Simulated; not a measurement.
# InBi: energies, forces and stress near the listed structure

A set of self-consistent runs on InBi under further strains and shifts, swapped elements, distortions that keep the symmetry, to map its energy surface near the listed cell.

The COD entry's cell or inner coordinates are ideal or old and differ from later refinements, so a difference from it is no clean test against experiment.

Computed with an electronic-structure code (DFT PBEsol, scalar-relativistic, plane waves, PAW, unless a step's input says otherwise).

1 further run of the same task is left out (set aside as unsound or not needed).

### Step 1. The system as given

It takes space group P4/nmm (No. 129, tetragonal). Conventional cell: a = 4.972 Å, b = 4.972 Å, c = 4.830 Å, α = 90.00°, β = 90.00°, γ = 90.00°. In (site symmetry -4m2) has 4 Bi at 3.11 Å and 4 In at 3.52 Å as nearest neighbours. Bi (site symmetry 4mm) has 4 In at 3.11 Å as nearest neighbours.

As a file:

```cif
data_structure
_symmetry_space_group_name_H-M 'P 1'
_symmetry_Int_Tables_number 1
_cell_length_a 4.9720
_cell_length_b 4.9720
_cell_length_c 4.8300
_cell_angle_alpha 90.000
_cell_angle_beta 90.000
_cell_angle_gamma 90.000
_cell_volume 119.40
loop_
_atom_site_label
_atom_site_type_symbol
_atom_site_fract_x
_atom_site_fract_y
_atom_site_fract_z
_atom_site_occupancy
In1 In 0.00000 0.00000 0.00000 1
In2 In 0.50000 0.50000 0.00000 1
Bi1 Bi 0.00000 0.50000 0.38550 1
Bi2 Bi 0.50000 0.00000 0.61450 1
```

The structure comes from the Crystallography Open Database.

### Step 2. A change within a subgroup

What differs from the listed cell: strain xx, yy, zz, yz, xz, xy = +2.7, +2.3, +2.8, +0.0, +0.0, +1.0 %; atoms moved by 0.10 Å root mean square, at most 0.16 Å.

input.yaml reads:

```yaml
crystal:
  lattice:
    - [5.10768588, 0.04972, 0.0]
    - [0.04972, 5.0841186, 0.0]
    - [0.0, 0.0, 4.9660128]
  atoms:
    - { symbol: In, position: [0.0, 0.0, -0.0031187234] }
    - { symbol: In, position: [0.5, 0.5, -0.0081899296] }
    - { symbol: Bi, position: [0.0, 0.5, 0.3631019889] }
    - { symbol: Bi, position: [0.5, 0.0, 0.6482066641] }
basis:
  ecutwfc: 420
kpoints:
  mp_grid: { grid: [8, 8, 8] }
hamiltonian:
  xc: pbesol
scf:
  occupations: { method: gaussian, width: 0.1 }
output:
  forces: true
  stress: true
  eigenvalues: true
```

On the command line:

```bash
> dft run input.yaml --threads 1 --pin off --max-ram 1331MiB --backend cpu --events-out ev --progress --plain --runs-dir out
```

Output:

```text
Warning: RAYON_NUM_THREADS=1 ignored (pool sized by the plan → 1); use --threads N
Engine: dft, x86_64-unknown-linux-gnu
Pseudopotentials: kind: paw
Pseudopotential: In, paw, valence charge 13, recommended cutoff 420 eV (normal), In.paw
Pseudopotential: Bi, paw, valence charge 15, recommended cutoff 420 eV (normal), Bi.paw
Functional definition: PBEsol
  exchange = pbesol_x
  correlation = pbesol_c
Crystal: 4 atoms, lattice volume = 128.946 Å³
Basis set: ecut = 420 eV, 2531 PW (Γ), exchange–correlation on 72×72×72 points (8 copies of the dense FFT grid, shifted against one another)
Bands: 34, of which v1, the nominal top of the filled ones, is band 28 counted from 1 (27 counted from 0)
Symmetry: 2 space group operations
Space group: P2 (ITA 3), of the structure as read, at distance tolerance 5.1e-5 Å
k-points: 170 of 512 (time reversal used)
Non-local potential: In, projectors of the file, l = 0: 2, l = 1: 2, l = 2: 2, l = 3: 2
Non-local potential: Bi, projectors of the file, l = 0: 2, l = 1: 2, l = 2: 2, l = 3: 2
PAW form: soft (Blöchl's): semilocal exchange-correlation on the pseudo side does not see the compensation charge
PAW frozen core: In, regenerated for the run's functional, and the local potential with it (the file was generated under x = pbe(κ = 0.804, μ = 0.2195149727645171), c = pbe(β = 0.06672455060314922))
PAW frozen core: Bi, regenerated for the run's functional, and the local potential with it (the file was generated under x = pbe(κ = 0.804, μ = 0.2195149727645171), c = pbe(β = 0.06672455060314922))
PAW one-centre angular grid: In, 590 points (default); XC on 64 Gauss nodes
PAW one-centre angular grid: Bi, 590 points (default); XC on 64 Gauss nodes
Initial density: superposition of atomic densities (neutral atoms: chi_scale 0, normalization atom), corrected by the library's trained network
Initial wavefunctions: pseudopotential atomic-orbital guess
Functional: x = pbesol(κ = 0.804, μ = 0.12345679012345678), c = pbesol(β = 0.046)
SCF iter   1: F=—  HF=-35534.674880 eV  |F-HF|=—  |Δ(HF+E_count)|=         —  Δρ=2.38e-3  dr2=8.89e-3  ethr=1.77e-3  ⟨swp⟩=7.4  Hψ=26371  notcnv=0
preconditioner: auto → Kerker (q_TF=auto, 2.374 Å⁻¹)  [metal: Δε(μ)=0.008 eV  Ē_g=17.236 eV  σ=0.100 eV  W_gap=0.05  n_scr=26 (ndim 8)  ℏωp=24.5 eV  f_vac=0.000  D(μ)=1.78/eV (n_scr^D=6)]
SCF iter   2: F=—  HF=-35534.671721 eV  |F-HF|=—  |Δ(HF+E_count)|=   3.16e-3  Δρ=1.11e-3  dr2=2.60e-3  ethr=1.59e-5  ⟨swp⟩=2.5  Hψ=11072  notcnv=0
SCF iter   3: F=—  HF=-35534.671128 eV  |F-HF|=—  |Δ(HF+E_count)|=   5.93e-4  Δρ=3.11e-4  dr2=3.49e-4  ethr=4.64e-6  ⟨swp⟩=2.1  Hψ=8606  notcnv=0
SCF iter   4: F=—  HF=-35534.671054 eV  |F-HF|=—  |Δ(HF+E_count)|=   7.43e-5  Δρ=1.07e-4  dr2=4.09e-5  ethr=6.24e-7  ⟨swp⟩=2.0  Hψ=6473  notcnv=0
SCF iter   5: F=—  HF=-35534.671028 eV  |F-HF|=—  |Δ(HF+E_count)|=   2.54e-5  Δρ=3.64e-5  dr2=2.47e-6  ethr=7.30e-8  ⟨swp⟩=2.0  Hψ=6988  notcnv=0
SCF iter   6: F=—  HF=-35534.671029 eV  |F-HF|=—  |Δ(HF+E_count)|=   5.78e-7  Δρ=8.60e-6  dr2=1.77e-7  ethr=4.42e-9  ⟨swp⟩=2.0  Hψ=6888  notcnv=0
SCF iter   7: F=-35534.671029 eV  HF=-35534.671029 eV  |F-HF|=1.93e-9  |Δ(HF+E_count)|=   2.20e-8  Δρ=2.27e-6  dr2=1.15e-8  ethr=1.79e-10  ⟨swp⟩=9.3  Hψ=27140  notcnv=0
SCF 1 converged in 7 iterations: F = -35534.671029 eV  dr2 = 1.15e-8
SCF converged after 7 iterations
Free energy (F): -35534.671029 eV
Harris-Foulkes:  -35534.671029 eV  (|F-HF|=1.93e-9)
Internal energy: -35534.662182 eV  (E = F + TS)
E sigma→0 (E₀):  -35534.666605 eV
Entropy (-TS):   -0.008847 eV (-2.212 meV/atom)
Fermi energy:    8.826543 eV
--- Per-component energies (eV) ---
  E_band       = -309.129287
  E_kinetic    = 1087.127249
  E_local      = -5464.383919  (includes V_loc(G=0)·N_el)
  E_nonlocal   = 1857.769086
  E_hartree    = 1935.377887
  E_xc         = -726.519287
  E_vxc        = -486.492281  (∫ρ·V_xc dr)
  E_paw        = -29183.294945  (= ΣΔE_a)
  E_vpaw       = -1173.904797  (= ΣTr[D̂ρ^β])
  E_aug_tail   = -0.000869  (compensation charges beyond the density's cutoff)
  E_ewald      = -5041.388692
  E_core_change = 0.651309  (= ΣΔE_core)
  E_smearing   = -0.008847  (= −TS)
  E_closure    = 0.000000  (closes the sum)
  Σ components = -35534.671029   (vs F -35534.671029, Δ=0.00e0)
--- Forces (eV/Å), atoms counted from 1 ---
  atom   1  In     0.00000000     0.00000000     0.15126006
  atom   2  In     0.00000000     0.00000000     0.23646274
  atom   3  Bi     0.00000000     0.00000000     0.12657423
  atom   4  Bi     0.00000000     0.00000000    -0.51428399
  max |Σ_I F_I| component: 1.30e-5 eV/Å
--- Stress (GPa, compression-positive) ---
       -3.223645      -0.108930       0.000000
       -0.108930      -2.885066       0.000000
        0.000000       0.000000      -1.146158
  P = ⅓ Tr σ = -2.4183 GPa (-24.183 kbar)
--- Band table (eV; the first three rows and the last of 170) ---
  k-point 0: bands = ["-13.5141", "-13.5062", "-13.4852", "-13.4835", "-13.4640", "-13.4637", "-13.4491", "-13.4479", "-13.4385", "-13.4332", "-5.5397", "-5.5092", "-5.4307", "-5.4279", "-5.4216", "-5.3686", "-5.3621", "-5.3362", "-5.3297", "-5.2493", "-2.7902", "-0.7401", "4.5764", "5.8761", "5.9077", "6.0853", "7.7449", "9.4907", "9.5080", "9.7810", "11.9301", "12.3761", "12.4769", "12.5382"]
  k-point 1: bands = ["-13.5139", "-13.5060", "-13.4852", "-13.4835", "-13.4641", "-13.4633", "-13.4492", "-13.4480", "-13.4387", "-13.4327", "-5.5395", "-5.5092", "-5.4296", "-5.4294", "-5.4232", "-5.3692", "-5.3626", "-5.3360", "-5.3287", "-5.2493", "-2.7224", "-0.8079", "4.3096", "5.9817", "6.0119", "6.1307", "8.1816", "9.1813", "9.3669", "9.5844", "11.8652", "12.2653", "12.3402", "12.3933"]
  k-point 2: bands = ["-13.5136", "-13.5055", "-13.4853", "-13.4835", "-13.4642", "-13.4622", "-13.4495", "-13.4483", "-13.4391", "-13.4316", "-5.5387", "-5.5093", "-5.4331", "-5.4270", "-5.4269", "-5.3707", "-5.3640", "-5.3359", "-5.3261", "-5.2493", "-2.5281", "-1.0082", "3.8467", "6.2504", "6.2931", "6.3186", "8.3743", "8.9077", "9.0159", "9.4548", "11.0291", "12.1282", "12.3810", "12.9979"]
  k-point 169: bands = ["-13.5068", "-13.4932", "-13.4869", "-13.4850", "-13.4663", "-13.4646", "-13.4511", "-13.4499", "-13.4479", "-13.4272", "-5.5162", "-5.4958", "-5.4598", "-5.4417", "-5.3974", "-5.3857", "-5.3583", "-5.3515", "-5.3119", "-5.3014", "-1.3248", "-1.2173", "3.8502", "4.0065", "5.4232", "5.4634", "5.6967", "5.7723", "12.9081", "13.0799", "14.2836", "14.5860", "15.1124", "15.4245"]
```

Wall time 2.1 min (1 thread of an x86-64 CPU, shared host); peak memory 0.76 GiB.

### Step 3. One element swapped, cell strained: Bi → As, first probe

What differs from the listed cell: As takes all sites of Bi, and lengths are scaled by 0.940 as a first guess of the size; strain xx, yy, zz, yz, xz, xy = -0.4, -0.4, -0.4, +0.0, +0.0, +0.0 %.

input.yaml reads:

```yaml
crystal:
  lattice:
    - [4.656387384, 0.0, 0.0]
    - [0.0, 4.656387384, 0.0]
    - [0.0, 0.0, 4.52340126]
  atoms:
    - { symbol: In, position: [0.0, 0.0, 0.0] }
    - { symbol: In, position: [0.5, 0.5, 0.0] }
    - { symbol: As, position: [0.0, 0.5, 0.3855] }
    - { symbol: As, position: [0.5, 0.0, 0.6145] }
basis:
  ecutwfc: 420
kpoints:
  mp_grid: { grid: [4, 4, 4] }
hamiltonian:
  xc: pbesol
scf:
  occupations: { method: gaussian, width: 0.1 }
output:
  forces: true
  stress: true
  eigenvalues: true
```

On the command line:

```bash
> dft run input.yaml --threads 1 --pin off --max-ram 1331MiB --backend cpu --events-out ev --progress --plain --runs-dir out
```

Output:

```text
Warning: RAYON_NUM_THREADS=1 ignored (pool sized by the plan → 1); use --threads N
[... 3 set-up lines as earlier in the session ...]
Pseudopotential: As, paw, valence charge 15, recommended cutoff 420 eV (normal), As.paw
[... 3 set-up lines as earlier in the session ...]
Crystal: 4 atoms, lattice volume = 98.076 Å³
Basis set: ecut = 420 eV, 1911 PW (Γ), exchange–correlation on 64×64×64 points (8 copies of the dense FFT grid, shifted against one another)
Bands: 34, of which v1, the nominal top of the filled ones, is band 28 counted from 1 (27 counted from 0)
Symmetry: 16 space group operations
Space group: P4/nmm (ITA 129), of the structure as read, at distance tolerance 4.6e-5 Å
k-points: 18 of 64
[... 1 set-up line as earlier in the session ...]
Non-local potential: As, projectors of the file, l = 0: 2, l = 1: 2, l = 2: 3, l = 3: 1
[... 2 set-up lines as earlier in the session ...]
PAW frozen core: As, regenerated for the run's functional, and the local potential with it (the file was generated under x = pbe(κ = 0.804, μ = 0.2195149727645171), c = pbe(β = 0.06672455060314922))
[... 1 set-up line as earlier in the session ...]
PAW one-centre angular grid: As, 590 points (default); XC on 64 Gauss nodes
[... 3 set-up lines as earlier in the session ...]
SCF iter   1: F=—  HF=-20676.615054 eV  |F-HF|=—  |Δ(HF+E_count)|=         —  Δρ=2.43e-3  dr2=5.11e-3  ethr=1.77e-3  ⟨swp⟩=6.6  Hψ=2450  notcnv=0
preconditioner: auto → Resta (q_TF=auto, 2.485 Å⁻¹)  ε∞=3.9  [insulator: Δε(μ)=0.263 eV  Ē_g=13.176 eV  σ=0.100 eV  W_gap=0.55  n_scr=26 (ndim 8)  ℏωp=22.5 eV  f_vac=0.000  D(μ)=2.42/eV (n_scr^D=18)  ε∞_Penn≈3.9]
SCF iter   2: F=—  HF=-20676.610330 eV  |F-HF|=—  |Δ(HF+E_count)|=   4.72e-3  Δρ=1.34e-3  dr2=1.54e-3  ethr=9.12e-6  ⟨swp⟩=2.3  Hψ=1266  notcnv=0
SCF iter   3: F=—  HF=-20676.609944 eV  |F-HF|=—  |Δ(HF+E_count)|=   3.86e-4  Δρ=3.48e-4  dr2=1.21e-4  ethr=2.76e-6  ⟨swp⟩=2.0  Hψ=910  notcnv=0
SCF iter   4: F=—  HF=-20676.609906 eV  |F-HF|=—  |Δ(HF+E_count)|=   3.80e-5  Δρ=1.19e-4  dr2=1.71e-5  ethr=2.15e-7  ⟨swp⟩=2.1  Hψ=947  notcnv=0
SCF iter   5: F=—  HF=-20676.609920 eV  |F-HF|=—  |Δ(HF+E_count)|=   1.43e-5  Δρ=3.40e-5  dr2=9.36e-7  ethr=3.06e-8  ⟨swp⟩=2.1  Hψ=1021  notcnv=0
SCF iter   6: F=—  HF=-20676.609920 eV  |F-HF|=—  |Δ(HF+E_count)|=   3.61e-7  Δρ=1.34e-5  dr2=1.17e-7  ethr=1.67e-9  ⟨swp⟩=2.0  Hψ=1090  notcnv=0
SCF iter   7: F=-20676.609920 eV  HF=-20676.609920 eV  |F-HF|=7.50e-9  |Δ(HF+E_count)|=   5.45e-8  Δρ=3.09e-6  dr2=6.52e-9  ethr=1.79e-10  ⟨swp⟩=7.3  Hψ=2354  notcnv=0
SCF 1 converged in 7 iterations: F = -20676.609920 eV  dr2 = 6.52e-9
SCF converged after 7 iterations
Free energy (F): -20676.609920 eV
Harris-Foulkes:  -20676.609920 eV  (|F-HF|=7.50e-9)
Internal energy: -20676.597781 eV  (E = F + TS)
E sigma→0 (E₀):  -20676.603850 eV
Entropy (-TS):   -0.012138 eV (-3.035 meV/atom)
Fermi energy:    9.436987 eV
--- Per-component energies (eV) ---
  E_band       = -542.220019
  E_kinetic    = 686.269628
  E_local      = -5598.920620  (includes V_loc(G=0)·N_el)
  E_nonlocal   = -601.349945
  E_hartree    = 2732.633241
  E_xc         = -582.854173
  E_vxc        = -356.005571  (∫ρ·V_xc dr)
  E_paw        = -11750.374502  (= ΣΔE_a)
  E_vpaw       = -137.475901  (= ΣTr[D̂ρ^β])
  E_aug_tail   = 0.000067  (compensation charges beyond the density's cutoff)
  E_ewald      = -5564.406140
  E_core_change = 2.404662  (= ΣΔE_core)
  E_smearing   = -0.012138  (= −TS)
  E_closure    = 0.000000  (closes the sum)
  Σ components = -20676.609920   (vs F -20676.609920, Δ=0.00e0)
--- Forces (eV/Å), atoms counted from 1 ---
  atom   1  In     0.00000000     0.00000000    -0.00000000
  atom   2  In     0.00000000     0.00000000     0.00000000
  atom   3  As     0.00000000     0.00000000    -0.84773849
  atom   4  As     0.00000000     0.00000000     0.84773849
  max |Σ_I F_I| component: 0.00e0 eV/Å
--- Stress (GPa, compression-positive) ---
       -3.869342       0.000000       0.000000
        0.000000      -3.869342       0.000000
        0.000000       0.000000      -5.985002
  P = ⅓ Tr σ = -4.5746 GPa (-45.746 kbar)
--- Band table (eV; the first three rows and the last of 18) ---
  k-point 0: bands = ["-25.9956", "-25.9950", "-25.9922", "-25.9874", "-25.9874", "-25.9869", "-25.9869", "-25.9865", "-25.9838", "-25.9826", "-5.1086", "-5.0982", "-4.9504", "-4.9066", "-4.9066", "-4.7753", "-4.7753", "-4.7384", "-4.7170", "-4.5760", "-2.6124", "0.3068", "5.2492", "5.9698", "5.9698", "7.4254", "7.4317", "9.8119", "10.0541", "10.0541", "13.1793", "13.1793", "13.1811", "14.3444"]
  k-point 1: bands = ["-25.9956", "-25.9950", "-25.9923", "-25.9874", "-25.9874", "-25.9870", "-25.9870", "-25.9865", "-25.9837", "-25.9825", "-5.1079", "-5.0926", "-4.9405", "-4.9171", "-4.9171", "-4.7790", "-4.7790", "-4.7264", "-4.7168", "-4.5759", "-2.2641", "-0.0570", "3.9670", "6.4437", "6.4437", "7.7649", "8.5824", "9.4182", "9.4182", "10.0735", "12.3149", "12.7009", "12.7009", "14.2088"]
  k-point 2: bands = ["-25.9956", "-25.9950", "-25.9923", "-25.9873", "-25.9873", "-25.9870", "-25.9870", "-25.9866", "-25.9836", "-25.9824", "-5.1072", "-5.0862", "-4.9317", "-4.9275", "-4.9275", "-4.7826", "-4.7826", "-4.7168", "-4.7144", "-4.5759", "-1.6134", "-0.7795", "3.3638", "7.5533", "7.5533", "8.0034", "8.0034", "8.1377", "8.2974", "10.8725", "12.7350", "12.8910", "12.8910", "13.0905"]
  k-point 17: bands = ["-25.9937", "-25.9937", "-25.9912", "-25.9912", "-25.9874", "-25.9874", "-25.9871", "-25.9871", "-25.9825", "-25.9825", "-5.0419", "-5.0419", "-4.9875", "-4.9875", "-4.8382", "-4.8382", "-4.7614", "-4.7614", "-4.6886", "-4.6886", "-0.3907", "-0.3907", "4.6577", "4.6577", "5.3095", "5.3095", "5.5520", "5.5520", "12.8721", "12.8721", "15.0199", "15.0199", "17.2831", "17.2831"]
```

Run time: 10 s. Hardware: 1 thread of an x86-64 CPU, shared host; peak memory 0.39 GiB.

### Step 4. One element swapped, cell strained: Bi → As

Changes to input.yaml since step 3:

```diff
@@ -13,3 +13,3 @@
 kpoints:
-  mp_grid: { grid: [4, 4, 4] }
+  mp_grid: { grid: [10, 10, 10] }
 hamiltonian:
```

On the command line:

```bash
> dft run input.yaml --threads 1 --pin off --max-ram 1331MiB --backend cpu --events-out ev --progress --plain --runs-dir out
```

Output:

```text
Warning: RAYON_NUM_THREADS=1 ignored (pool sized by the plan → 1); use --threads N
[... 7 set-up lines as earlier in the session ...]
Crystal: 4 atoms, lattice volume = 98.076 Å³
Basis set: ecut = 420 eV, 1911 PW (Γ), exchange–correlation on 64×64×64 points (8 copies of the dense FFT grid, shifted against one another)
Bands: 34, of which v1, the nominal top of the filled ones, is band 28 counted from 1 (27 counted from 0)
[... 2 set-up lines as earlier in the session ...]
k-points: 126 of 1000
[... 10 set-up lines as earlier in the session ...]
SCF iter   1: F=—  HF=-20676.603911 eV  |F-HF|=—  |Δ(HF+E_count)|=         —  Δρ=2.33e-3  dr2=5.61e-3  ethr=1.77e-3  ⟨swp⟩=6.8  Hψ=17446  notcnv=0
preconditioner: auto → Kerker (q_TF=auto, 2.485 Å⁻¹)  [metal: Δε(μ)=0.021 eV  Ē_g=13.165 eV  σ=0.100 eV  W_gap=0.12  n_scr=26 (ndim 8)  ℏωp=22.5 eV  f_vac=0.000  D(μ)=1.21/eV (n_scr^D=6)]
SCF iter   2: F=—  HF=-20676.599475 eV  |F-HF|=—  |Δ(HF+E_count)|=   4.44e-3  Δρ=1.43e-3  dr2=2.35e-3  ethr=1.00e-5  ⟨swp⟩=2.2  Hψ=8849  notcnv=0
SCF iter   3: F=—  HF=-20676.598862 eV  |F-HF|=—  |Δ(HF+E_count)|=   6.13e-4  Δρ=4.29e-4  dr2=2.64e-4  ethr=4.20e-6  ⟨swp⟩=2.0  Hψ=6348  notcnv=0
SCF iter   4: F=—  HF=-20676.598781 eV  |F-HF|=—  |Δ(HF+E_count)|=   8.05e-5  Δρ=1.95e-4  dr2=8.97e-5  ethr=4.71e-7  ⟨swp⟩=2.2  Hψ=7515  notcnv=0
SCF iter   5: F=—  HF=-20676.598769 eV  |F-HF|=—  |Δ(HF+E_count)|=   1.23e-5  Δρ=8.23e-5  dr2=7.77e-6  ethr=1.60e-7  ⟨swp⟩=2.8  Hψ=7417  notcnv=0
SCF iter   6: F=—  HF=-20676.598766 eV  |F-HF|=—  |Δ(HF+E_count)|=   2.39e-6  Δρ=3.94e-5  dr2=1.18e-6  ethr=1.39e-8  ⟨swp⟩=2.0  Hψ=7620  notcnv=0
SCF iter   7: F=-20676.598766 eV  HF=-20676.598766 eV  |F-HF|=2.51e-8  |Δ(HF+E_count)|=   4.81e-7  Δρ=7.78e-6  dr2=7.06e-8  ethr=1.79e-10  ⟨swp⟩=6.5  Hψ=19475  notcnv=0
SCF 1 converged in 7 iterations: F = -20676.598766 eV  dr2 = 7.06e-8
SCF converged after 7 iterations
Free energy (F): -20676.598766 eV
Harris-Foulkes:  -20676.598766 eV  (|F-HF|=2.51e-8)
Internal energy: -20676.592651 eV  (E = F + TS)
E sigma→0 (E₀):  -20676.595709 eV
Entropy (-TS):   -0.006115 eV (-1.529 meV/atom)
Fermi energy:    9.357384 eV
--- Per-component energies (eV) ---
  E_band       = -542.013750
  E_kinetic    = 686.325346
  E_local      = -5599.091570  (includes V_loc(G=0)·N_el)
  E_nonlocal   = -601.396212
  E_hartree    = 2732.748393
  E_xc         = -582.934503
  E_vxc        = -356.099313  (∫ρ·V_xc dr)
  E_paw        = -11750.242693  (= ΣΔE_a)
  E_vpaw       = -137.259346  (= ΣTr[D̂ρ^β])
  E_aug_tail   = 0.000067  (compensation charges beyond the density's cutoff)
  E_ewald      = -5564.406140
  E_core_change = 2.404662  (= ΣΔE_core)
  E_smearing   = -0.006115  (= −TS)
  E_closure    = 0.000000  (closes the sum)
  Σ components = -20676.598766   (vs F -20676.598766, Δ=0.00e0)
--- Forces (eV/Å), atoms counted from 1 ---
  atom   1  In     0.00000000     0.00000000     0.00000000
  atom   2  In     0.00000000     0.00000000     0.00000000
  atom   3  As     0.00000000     0.00000000    -0.76303395
  atom   4  As     0.00000000     0.00000000     0.76303395
  max |Σ_I F_I| component: 1.11e-16 eV/Å
--- Stress (GPa, compression-positive) ---
       -4.019269       0.000000       0.000000
        0.000000      -4.019269       0.000000
        0.000000       0.000000      -5.255911
  P = ⅓ Tr σ = -4.4315 GPa (-44.315 kbar)
--- Band table (eV; the first three rows and the last of 126) ---
  k-point 0: bands = ["-25.9876", "-25.9870", "-25.9842", "-25.9785", "-25.9719", "-25.9719", "-25.9715", "-25.9715", "-25.9658", "-25.9646", "-5.1178", "-5.1063", "-4.9515", "-4.9095", "-4.9095", "-4.7781", "-4.7781", "-4.7391", "-4.7252", "-4.5851", "-2.6092", "0.3112", "5.2526", "5.9696", "5.9696", "7.4219", "7.4447", "9.8154", "10.0541", "10.0541", "13.1770", "13.1770", "13.1813", "14.3434"]
  k-point 1: bands = ["-25.9875", "-25.9870", "-25.9842", "-25.9785", "-25.9719", "-25.9719", "-25.9715", "-25.9715", "-25.9658", "-25.9646", "-5.1177", "-5.1053", "-4.9496", "-4.9115", "-4.9115", "-4.7788", "-4.7788", "-4.7368", "-4.7252", "-4.5851", "-2.5516", "0.2546", "4.8735", "6.0468", "6.0468", "7.4788", "7.9312", "9.6692", "9.9637", "9.9637", "13.0083", "13.0083", "13.4432", "13.8018"]
  k-point 2: bands = ["-25.9875", "-25.9870", "-25.9842", "-25.9785", "-25.9719", "-25.9719", "-25.9715", "-25.9715", "-25.9657", "-25.9645", "-5.1174", "-5.1025", "-4.9446", "-4.9167", "-4.9167", "-4.7807", "-4.7807", "-4.7308", "-4.7251", "-4.5851", "-2.3826", "0.0791", "4.2469", "6.2754", "6.2754", "7.6439", "8.5904", "9.6577", "9.6577", "9.6825", "12.7587", "12.7587", "12.8079", "13.9926"]
  k-point 125: bands = ["-25.9856", "-25.9856", "-25.9830", "-25.9830", "-25.9720", "-25.9720", "-25.9717", "-25.9717", "-25.9647", "-25.9647", "-5.0446", "-5.0446", "-4.9938", "-4.9938", "-4.8465", "-4.8465", "-4.7643", "-4.7643", "-4.6924", "-4.6924", "-0.3857", "-0.3857", "4.6521", "4.6521", "5.3126", "5.3126", "5.5571", "5.5571", "12.8768", "12.8768", "15.0222", "15.0222", "17.2851", "17.2851"]
```

It took 49 s on 1 thread of an x86-64 CPU, shared host; peak memory 0.58 GiB.

(Continued in part 2 of 2.)
